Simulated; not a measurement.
# Nb2O5: scans of the energy surface, part 4 of 4

This session takes Nb2O5 and sets out to break the symmetry and see whether a relaxation comes back.

DFT r2SCAN, scalar-relativistic, plane waves, PAW. The steps go on from the part before.

### Step 8. The disturbed cell, one point

input.yaml reads:

```yaml
crystal:
  lattice:
    - [0.0079464926, -0.0347667924, 4.0048256223]
    - [6.5671033283, -1.8937764584, 0.125658324]
    - [0.0215928493, 7.6476545905, -0.0664752251]
  atoms:
    - { symbol: Nb, position: [0.862745974, 0.7059837456, 0.9331142928] }
    - { symbol: Nb, position: [0.9543490245, 0.6794553841, 0.4537523333] }
    - { symbol: Nb, position: [0.0710130024, 0.2644296515, 0.5302390631] }
    - { symbol: Nb, position: [0.0199787652, 0.2655983493, 0.0170947323] }
    - { symbol: O, position: [0.4318643121, 0.6783736095, 0.9028506462] }
    - { symbol: O, position: [0.4225389194, 0.7417589051, 0.4113231457] }
    - { symbol: O, position: [0.3884753378, 0.2906593007, 0.6114773677] }
    - { symbol: O, position: [0.425545342, 0.3170058202, 0.0494196176] }
    - { symbol: O, position: [0.0338373301, -0.0237860871, 0.557996215] }
    - { symbol: O, position: [0.0591132906, 0.0372801689, -0.0037143556] }
    - { symbol: O, position: [-0.0005853417, 0.3927172803, 0.8006936276] }
    - { symbol: O, position: [0.1493363178, 0.3330094609, 0.3347013809] }
    - { symbol: O, position: [1.0642761776, 0.6088599548, 0.7304094592] }
    - { symbol: O, position: [1.1175115482, 0.7086544562, 0.1706424742] }
basis:
  ecutwfc: 500
kpoints:
  mp_grid: { grid: [6, 4, 4] }
hamiltonian:
  xc: r2scan
scf:
  occupations: { method: gaussian, width: 0.05 }
output:
  forces: true
  stress: true
  eigenvalues: true
```

The run is started by

```bash
$ dft run input.yaml --threads 2 --pin off --max-ram 5120MiB --backend cpu --events-out ev --progress --plain --runs-dir out
```

Log:

```text
Warning: RAYON_NUM_THREADS=2 ignored (pool sized by the plan → 2); use --threads N
Engine: dft, x86_64-unknown-linux-gnu
Pseudopotentials: kind: paw
Pseudopotential: Nb, paw, valence charge 13, recommended cutoff 500 eV (meta_gga), Nb.paw
Pseudopotential: O, paw, valence charge 6, recommended cutoff 500 eV (meta_gga), O.paw
Functional definition: r2SCAN
  parameter k0 = 0.174
  parameter k1 = 0.065
  parameter a1 = 4.9479
  exchange = r2scan_x(k0 = k0, k1 = k1, a1 = a1)
  correlation = r2scan_c
Crystal: 14 atoms, lattice volume = 201.276 Å³
Basis set: ecut = 500 eV, 5109 PW (Γ), exchange–correlation on 120×200×240 points (64 copies of the dense FFT grid, shifted against one another)
Bands: 70, of which v1, the nominal top of the filled ones, is band 56 counted from 1 (55 counted from 0)
Symmetry: 1 space group operations
Space group: P1 (ITA 1), of the structure as read, at distance tolerance 5.9e-5 Å
k-points: 52 of 96 (time reversal used)
Non-local potential: Nb, projectors of the file, l = 0: 3, l = 1: 2, l = 2: 2, l = 3: 1
Non-local potential: O, projectors of the file, l = 0: 2, l = 1: 2, l = 2: 1
PAW form: soft (Blöchl's): semilocal exchange-correlation on the pseudo side does not see the compensation charge
PAW frozen core: Nb, regenerated for the run's functional (the file was generated under x = pbe(κ = 0.804, μ = 0.2195149727645171), c = pbe(β = 0.06672455060314922))
PAW frozen core: O, regenerated for the run's functional (the file was generated under x = pbe(κ = 0.804, μ = 0.2195149727645171), c = pbe(β = 0.06672455060314922))
PAW one-centre angular grid: Nb, 590 points (default); XC on 160 Gauss nodes
PAW one-centre angular grid: O, 302 points (default); XC on 160 Gauss nodes
Initial density: superposition of atomic densities (neutral atoms: chi_scale 0, normalization atom), corrected by the library's trained network
Initial wavefunctions: pseudopotential atomic-orbital guess
Functional: x = r2scan, c = r2scan; τ floored in thin density (d = 2e-4 eV/Å³)
SCF iter   1: F=—  HF=-23932.585757 eV  |F-HF|=—  |Δ(HF+E_count)|=         —  Δρ=2.76e-2  dr2=2.83e0  dr2_τ=1.98e0  ethr=1.77e-3  ⟨swp⟩=6.0  Hψ=13887  notcnv=0  defer=34
preconditioner: auto → Resta (q_TF=auto, 2.474 Å⁻¹)  ε∞=5.2  [insulator: Δε(μ)=1.504 eV  Ē_g=11.444 eV  σ=0.050 eV  W_gap=1.00  n_scr=54 (ndim 8)  ℏωp=23.4 eV  f_vac=0.153  D(μ)=0.00/eV (n_scr^D=0)  ε∞_Penn≈5.2]
SCF iter   2: F=—  HF=-23932.501634 eV  |F-HF|=—  |Δ(HF+E_count)|=   8.41e-2  Δρ=2.16e-2  dr2=8.63e-1  dr2_τ=2.55e-1  ethr=1.77e-3  ⟨swp⟩=2.0  Hψ=5646  notcnv=0  defer=415
SCF iter   3: F=—  HF=-23932.418850 eV  |F-HF|=—  |Δ(HF+E_count)|=   8.28e-2  Δρ=7.00e-3  dr2=1.27e-1  dr2_τ=8.13e-3  ethr=7.71e-4  ⟨swp⟩=2.0  Hψ=5102  notcnv=0  defer=155
automatic band count: iteration 3 solves 65 bands in place of 70: the levels show a gap, and the empty bands left out lie too high to hold charge; the band table lists the bands solved (type scf.n_extra_bands for more)
SCF iter   4: F=—  HF=-23932.412789 eV  |F-HF|=—  |Δ(HF+E_count)|=   6.06e-3  Δρ=3.50e-3  dr2=2.48e-2  dr2_τ=3.88e-3  ethr=1.13e-4  ⟨swp⟩=2.1  Hψ=4909  notcnv=0  defer=157
SCF iter   5: F=—  HF=-23932.412111 eV  |F-HF|=—  |Δ(HF+E_count)|=   6.78e-4  Δρ=1.40e-3  dr2=4.48e-3  dr2_τ=4.62e-4  ethr=2.21e-5  ⟨swp⟩=2.0  Hψ=4803  notcnv=0  defer=155
SCF iter   6: F=—  HF=-23932.412550 eV  |F-HF|=—  |Δ(HF+E_count)|=   4.39e-4  Δρ=7.02e-4  dr2=1.56e-3  dr2_τ=1.58e-4  ethr=4.00e-6  ⟨swp⟩=2.0  Hψ=5128  notcnv=0  defer=154
SCF iter   7: F=—  HF=-23932.412535 eV  |F-HF|=—  |Δ(HF+E_count)|=   1.50e-5  Δρ=3.08e-4  dr2=2.43e-4  dr2_τ=2.39e-5  ethr=1.39e-6  ⟨swp⟩=2.0  Hψ=4644  notcnv=0  defer=154
SCF iter   8: F=—  HF=-23932.412580 eV  |F-HF|=—  |Δ(HF+E_count)|=   4.50e-5  Δρ=1.66e-4  dr2=6.48e-5  dr2_τ=8.46e-6  ethr=2.17e-7  ⟨swp⟩=2.0  Hψ=4841  notcnv=0  defer=154
SCF iter   9: F=—  HF=-23932.412788 eV  |F-HF|=—  |Δ(HF+E_count)|=   2.08e-4  Δρ=6.37e-5  dr2=1.03e-5  dr2_τ=8.51e-7  ethr=5.78e-8  ⟨swp⟩=2.0  Hψ=4660  notcnv=0  defer=154
SCF iter  10: F=—  HF=-23932.412791 eV  |F-HF|=—  |Δ(HF+E_count)|=   3.01e-6  Δρ=3.01e-5  dr2=1.89e-6  dr2_τ=2.87e-7  ethr=9.18e-9  ⟨swp⟩=2.0  Hψ=4847  notcnv=0  defer=154
SCF iter  11: F=—  HF=-23932.412791 eV  |F-HF|=—  |Δ(HF+E_count)|=   5.30e-7  Δρ=1.58e-5  dr2=5.41e-7  dr2_τ=8.85e-8  ethr=1.69e-9  ⟨swp⟩=2.0  Hψ=4921  notcnv=0  defer=154
SCF iter  12: F=—  HF=-23932.412791 eV  |F-HF|=—  |Δ(HF+E_count)|=   1.12e-7  Δρ=7.32e-6  dr2=1.01e-7  dr2_τ=1.23e-8  ethr=4.83e-10  ⟨swp⟩=2.0  Hψ=4805  notcnv=0  defer=154
SCF iter  13: F=-23932.412791 eV  HF=-23932.412791 eV  |F-HF|=1.90e-8  |Δ(HF+E_count)|=   3.64e-8  Δρ=4.19e-6  dr2=3.99e-8  dr2_τ=4.62e-9  ethr=8.93e-11  ⟨swp⟩=10.5  Hψ=12846  notcnv=0
SCF 1 converged in 13 iterations: F = -23932.412791 eV  dr2 = 3.99e-8
SCF converged after 13 iterations
Free energy (F): -23932.412791 eV
Harris-Foulkes:  -23932.412791 eV  (|F-HF|=1.90e-8)
Internal energy: -23932.412791 eV  (E = F + TS)
E sigma→0 (E₀):  -23932.412791 eV
Fermi energy:    7.636627 eV
--- Per-component energies (eV) ---
  E_band       = -1053.965680
  E_kinetic    = 3363.006520
  E_local      = -9800.823664  (includes V_loc(G=0)·N_el)
  E_nonlocal   = 954.748713
  E_hartree    = 3554.563175
  E_xc         = -1412.373152
  E_vxc        = -2005.133380  (∫ρ·V_xc dr)
  E_paw        = -13962.322974  (= ΣΔE_a)
  E_vpaw       = -803.931149  (= ΣTr[D̂ρ^β])
  E_aug_tail   = 0.010193  (compensation charges beyond the density's cutoff)
  E_vtau       = 129.031512  (kinetic-family band-sum trace: ∫τ·v_τ [+ j·A + Jᵃ·Aᵃ] dr)
  E_ewald      = -6628.132470
  E_core_change = -1.089132  (= ΣΔE_core)
  E_smearing   = -0.000000  (= −TS)
  E_closure    = 0.000000  (closes the sum)
  Σ components = -23932.412791   (vs F -23932.412791, Δ=0.00e0)
--- Forces (eV/Å), atoms counted from 1 ---
  atom   1  Nb     1.93939934     5.51452275     0.89103673
  atom   2  Nb     5.90369898    -2.58128213     1.84531004
  atom   3  Nb    -7.84487544    -2.47897358   -28.52724862
  atom   4  Nb    16.15986006    -3.08277204    -5.13525911
  atom   5  O      1.52147530     1.80876753     3.26034070
  atom   6  O     -2.90287789     3.00989987     4.13814375
  atom   7  O      2.66702418     9.89586315    30.65770059
  atom   8  O      0.94404298    -0.05413648     7.16013849
  atom   9  O     -1.36687602    -0.34310809    -2.46910709
  atom  10  O    -17.19705284     2.30345310    -0.60984403
  atom  11  O     -5.47942666     7.76115133    -4.29960167
  atom  12  O      3.47994830    -6.50755861    -1.13102624
  atom  13  O      3.65836242   -15.02769727    -0.68147217
  atom  14  O     -1.48280531    -0.21811477    -5.09923444
  max |Σ_I F_I| component: 1.23e-4 eV/Å
--- Stress (GPa, compression-positive) ---
       24.591189      -4.737061       2.421026
       -4.737064      19.927504       7.072927
        2.421024       7.072925      32.362160
  P = ⅓ Tr σ = 25.6270 GPa (256.270 kbar)
--- Band table (eV; the first three rows and the last of 52) ---
  k-point 0: bands = ["-51.2264", "-50.1315", "-49.8722", "-49.7598", "-28.7781", "-27.1684", "-26.5975", "-26.3951", "-26.3802", "-25.9720", "-25.7233", "-25.6519", "-25.3053", "-25.1078", "-24.9910", "-24.9184", "-13.6848", "-12.0933", "-11.5054", "-11.4655", "-11.1993", "-11.0565", "-10.6889", "-10.6073", "-10.1985", "-9.6919", "-0.5166", "-0.1166", "0.3609", "0.5896", "0.9947", "1.0481", "1.2720", "1.3579", "1.8898", "2.3571", "2.6710", "2.7784", "3.0734", "3.4551", "3.5991", "3.8198", "3.8788", "3.9337", "4.3429", "4.3920", "4.4578", "4.8750", "4.9995", "5.3122", "5.4552", "5.6398", "6.0291", "6.0730", "6.8731", "6.9816", "8.4389", "8.5902", "9.4089", "9.7478", "9.9519", "10.1637", "10.5842", "10.9393", "11.3202"]
  k-point 1: bands = ["-51.2264", "-50.1314", "-49.8722", "-49.7598", "-28.7780", "-27.1684", "-26.5973", "-26.3940", "-26.3789", "-25.9738", "-25.7221", "-25.6502", "-25.3059", "-25.1084", "-24.9901", "-24.9232", "-13.6717", "-12.0836", "-11.5212", "-11.4206", "-11.2204", "-11.0896", "-10.6780", "-10.6077", "-10.2155", "-9.6850", "-0.5113", "-0.1319", "0.2940", "0.6168", "1.0012", "1.0824", "1.2113", "1.3859", "1.8871", "2.3423", "2.6333", "2.8401", "3.0193", "3.4627", "3.5784", "3.6993", "3.8449", "4.0885", "4.3069", "4.4409", "4.5726", "4.8831", "4.9896", "5.3707", "5.4440", "5.6757", "6.0239", "6.1440", "6.8172", "7.0122", "8.4532", "8.5974", "9.2718", "9.8263", "10.0817", "10.2520", "10.5340", "10.9363", "11.2767"]
  k-point 2: bands = ["-51.2264", "-50.1314", "-49.8722", "-49.7598", "-28.7780", "-27.1684", "-26.5972", "-26.3931", "-26.3775", "-25.9757", "-25.7209", "-25.6484", "-25.3066", "-25.1090", "-24.9891", "-24.9281", "-13.6585", "-12.0751", "-11.5264", "-11.3506", "-11.2812", "-11.1170", "-10.6675", "-10.6081", "-10.2325", "-9.6783", "-0.5063", "-0.1471", "0.2451", "0.6280", "1.0284", "1.0539", "1.2479", "1.3483", "1.8916", "2.3454", "2.6045", "2.8602", "2.9673", "3.4949", "3.5554", "3.6734", "3.8126", "4.1408", "4.3001", "4.4538", "4.6803", "4.8995", "4.9890", "5.3728", "5.4892", "5.7116", "5.9827", "6.2564", "6.7749", "7.0364", "8.4835", "8.5446", "9.1883", "9.9073", "10.2495", "10.2774", "10.5797", "10.8217", "11.2118"]
  k-point 51: bands = ["-51.2243", "-50.1292", "-49.8696", "-49.7576", "-28.8233", "-27.1576", "-26.5808", "-26.4809", "-26.3802", "-26.0420", "-25.8405", "-25.6674", "-25.3710", "-25.1157", "-24.9956", "-24.9240", "-13.4741", "-11.9277", "-11.4800", "-11.0264", "-10.6588", "-10.5668", "-10.3155", "-10.2184", "-10.0134", "-9.7058", "-0.4069", "-0.3278", "-0.0857", "0.2002", "0.4254", "0.6711", "0.9898", "1.1131", "1.5894", "1.7018", "1.9515", "2.0996", "2.3064", "2.5175", "2.8345", "2.9042", "3.2834", "3.7583", "3.9961", "4.2452", "4.5891", "4.6868", "5.1042", "5.3863", "5.8295", "5.9256", "6.2413", "6.5618", "6.6778", "7.2329", "8.3187", "8.7989", "9.6706", "10.1478", "10.4733", "10.8653", "10.9848", "11.3488", "11.4355"]
```

Wall time 72 s (2 threads of Intel Xeon Platinum 8259CL at 2.50GHz (Skylake/Cascade Lake), shared host).

The SCF converged, but the job hit its time limit in the analysis after it, so its record is incomplete and it isn't used below.

### Step 9. What came out

What follows sums up all 4 parts. Changes of volume or cell count from the first structure of part 1.

| quantity | value |
| --- | --- |
| cost of the disturbance (test of stability by relaxation, step 3) | 9913.3 meV/atom |
| end of the relaxation, from the reference (test of stability by relaxation, step 3) | +0.0 meV/atom |
| final space group (test of stability by relaxation, step 3) | C2/m (tolerance 0.05 Å; reference C2/m) |
| volume change (test of stability by relaxation, step 3) | -0.00 % |

Test of stability by relaxation, step 3: the relaxation returns to the undisturbed structure, within 1.5 meV/atom: a sign of a true local minimum against this disturbance. Symmetry broken, then relaxed, step 7: this part did not finish, so it gives no result. Where forces pass 15 eV/Å atoms stand far too close, the PAW spheres overlap strongly and those numbers are rough.
